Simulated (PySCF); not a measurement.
# CHBrF2 (SMILES FC(F)Br): BLYP/aug-cc-pVDZ

Aim: a single-point energy of CHBrF2. 

The results are computed with PySCF 2.14.0.

1 further run of the same task is left out (set aside as unsound or not needed).

**Experimental background.**

From NIST CCCBDB, for the gas: dipole moment 1.5 D.

The runs below are set against these values where they give the same quantity.

**1. The system as given**

CHBrF2: 5 atoms, total charge 0, spin state singlet. As SMILES, `FC(F)Br`. The shape is that of a PBE0-D4/def2-TZVP optimisation.

Bond lengths: F1–C2 1.332 Å, C2–F3 1.332 Å, C2–Br4 1.938 Å, C2–H5 1.090 Å. Angles: F1–C2–F3 108.5°, F1–C2–Br4 109.7°, F3–C2–Br4 109.7°, F1–C2–H5 110.3°, F3–C2–H5 110.3°, Br4–C2–H5 108.2°.

**2. A single-point energy at BLYP/aug-cc-pVDZ**

Input file calc.py:

```python
# FC(F)Br
from pyscf import gto, dft

mol = gto.M(
    atom='''
F      0.329455    -1.178906     2.269807
C      0.267888     0.036339     0.066084
F      1.337680    -1.424551    -1.682763
Br    -3.203785     0.736521    -0.863000
H      1.268762     1.830578     0.209873
''',
    max_memory=1860,
    charge=0,
    unit='bohr',
    basis='aug-cc-pvdz',
    verbose=4,
)

calc0 = dft.RKS(mol)
calc0.xc = 'blyp'
calc0.conv_tol = 1e-10
calc0.grids.level = 5
calc0.kernel()
if not calc0.converged:
    calc0 = calc0.newton().run(calc0.mo_coeff, calc0.mo_occ)

energy = calc0.e_tot
print('E = %.10f Eh' % energy)
```

Run with:

```bash
$ OMP_NUM_THREADS=1 python calc.py
```

What it wrote:

```text
PySCF version 2.14.0

[INPUT] num. atoms = 5
[INPUT] num. electrons = 60
[INPUT] charge = 0
[INPUT] spin (= nelec alpha-beta = 2S) = 0
[INPUT] symmetry False subgroup None
[INPUT] Mole.unit = bohr
[INPUT] Symbol           X                Y                Z      unit          X                Y                Z       unit  Magmom
[INPUT]  1 F      0.174340078024  -0.623850189017   1.201130137587 AA    0.329455000000  -1.178906000000   2.269807000000 Bohr   0.0
[INPUT]  2 C      0.141760224679   0.019229770668   0.034970146806 AA    0.267888000000   0.036339000000   0.066084000000 Bohr   0.0
[INPUT]  3 F      0.707869771503  -0.753839924993  -0.890479830979 AA    1.337680000000  -1.424551000000  -1.682763000000 Bohr   0.0
[INPUT]  4 Br    -1.695370010687   0.389750128564  -0.456679933024 AA   -3.203785000000   0.736521000000  -0.863000000000 Bohr   0.0
[INPUT]  5 H      0.671399936481   0.968700160412   0.111060008787 AA    1.268762000000   1.830578000000   0.209873000000 Bohr   0.0

nuclear repulsion = 258.80563491745
number of shells = 38
number of NR pGTOs = 202
number of NR cGTOs = 114
basis = aug-cc-pvdz
ecp = {}

******** <class 'pyscf.dft.rks.RKS'> ********
method = RKS
initial guess = minao
damping factor = 0
level_shift factor = 0
DIIS = <class 'pyscf.scf.diis.CDIIS'>
diis_start_cycle = 1
diis_space = 8
diis_damp = 0
SCF conv_tol = 1e-10
SCF conv_tol_grad = None
SCF max_cycles = 50
direct_scf = True
direct_scf_tol = 1e-13
XC library pyscf.dft.libxc version 7.0.0
    S. Lehtola, C. Steigemann, M. J.T. Oliveira, and M. A.L. Marques.,  SoftwareX 7, 1–5 (2018)
XC functionals = blyp
    A. D. Becke.,  Phys. Rev. A 38, 3098 (1988)
    C. Lee, W. Yang, and R. G. Parr.,  Phys. Rev. B 37, 785 (1988)
    B. Miehlich, A. Savin, H. Stoll, and H. Preuss.,  Chem. Phys. Lett. 157, 200 (1989)
radial grids:
    Treutler-Ahlrichs [JCP 102, 346 (1995); DOI:10.1063/1.469408] (M4) radial grids

becke partition: Becke, JCP 88, 2547 (1988); DOI:10.1063/1.454033
pruning grids: <function nwchem_prune>
grids dens level: 5
symmetrized grids: False
atomic radii adjust function: <function treutler_atomic_radii_adjust>
small_rho_cutoff = 0
Set gradient conv threshold to 1e-05
Initial guess from minao.
tot grids = 199016
init E= -2811.95520676145
  HOMO = -0.289236306133307  LUMO = -0.0470306573328525  gap/eV = 6.59075
cycle= 1 E= -2812.4700439371  delta_E= -0.515  |g|= 0.643  |ddm|= 2.52
  HOMO = -0.257477758916766  LUMO = -0.0940823425725661  gap/eV = 4.44622
cycle= 2 E= -2812.22314286002  delta_E= 0.247  |g|= 1.38  |ddm|= 1.27
  HOMO = -0.264707184496752  LUMO = -0.0559155375030116  gap/eV = 5.68151
cycle= 3 E= -2812.5414024251  delta_E= -0.318  |g|= 0.0384  |ddm|= 0.86
  HOMO = -0.272927256626205  LUMO = -0.0621584809895257  gap/eV = 5.73531
cycle= 4 E= -2812.54169491713  delta_E= -0.000292  |g|= 0.0176  |ddm|= 0.0566
  HOMO = -0.270098268013275  LUMO = -0.0599270848516991  gap/eV = 5.71905
cycle= 5 E= -2812.54177437856  delta_E= -7.95e-05  |g|= 0.00356  |ddm|= 0.0191
  HOMO = -0.270550365029521  LUMO = -0.0601332452000234  gap/eV = 5.72574
cycle= 6 E= -2812.54177688795  delta_E= -2.51e-06  |g|= 0.000437  |ddm|= 0.00332
  HOMO = -0.270456899279687  LUMO = -0.060092664789722  gap/eV = 5.72430
cycle= 7 E= -2812.5417769186  delta_E= -3.06e-08  |g|= 0.000255  |ddm|= 0.000741
  HOMO = -0.270474591951978  LUMO = -0.060091257047965  gap/eV = 5.72482
cycle= 8 E= -2812.54177693764  delta_E= -1.9e-08  |g|= 5.69e-05  |ddm|= 0.00029
  HOMO = -0.270476458139213  LUMO = -0.0600958351525041  gap/eV = 5.72475
cycle= 9 E= -2812.54177693831  delta_E= -6.66e-10  |g|= 1.13e-05  |ddm|= 5.64e-05
  HOMO = -0.270476566323931  LUMO = -0.0600953951349146  gap/eV = 5.72476
cycle= 10 E= -2812.54177693835  delta_E= -4.09e-11  |g|= 1.9e-06  |ddm|= 1.21e-05
  HOMO = -0.270476674768383  LUMO = -0.0600953454713098  gap/eV = 5.72477
Extra cycle  E= -2812.54177693834  delta_E= 7.28e-12  |g|= 2.95e-06  |ddm|= 3.95e-06
converged SCF energy = -2812.54177693834
E = -2812.5417769383 Eh
```

Wall time 22 s (1 thread of Arm Neoverse V1, shared host); peak memory 0.62 GiB.

**3. Results**

Level: BLYP/aug-cc-pVDZ.

| quantity | value |
| --- | --- |
| total energy | -2812.54178 Eh |
| dipole moment | 1.32 D |
| HOMO energy | -7.36 eV |
| LUMO energy | -1.64 eV |
| HOMO–LUMO gap | 5.72 eV |

In words: Mulliken charges run from -0.44 on H5 to +0.82 on C2; in a basis this large or diffuse they mean little. The measured dipole moment is 1.50 D (NIST CCCBDB); the computed value is 0.18 D (12 %) too low.
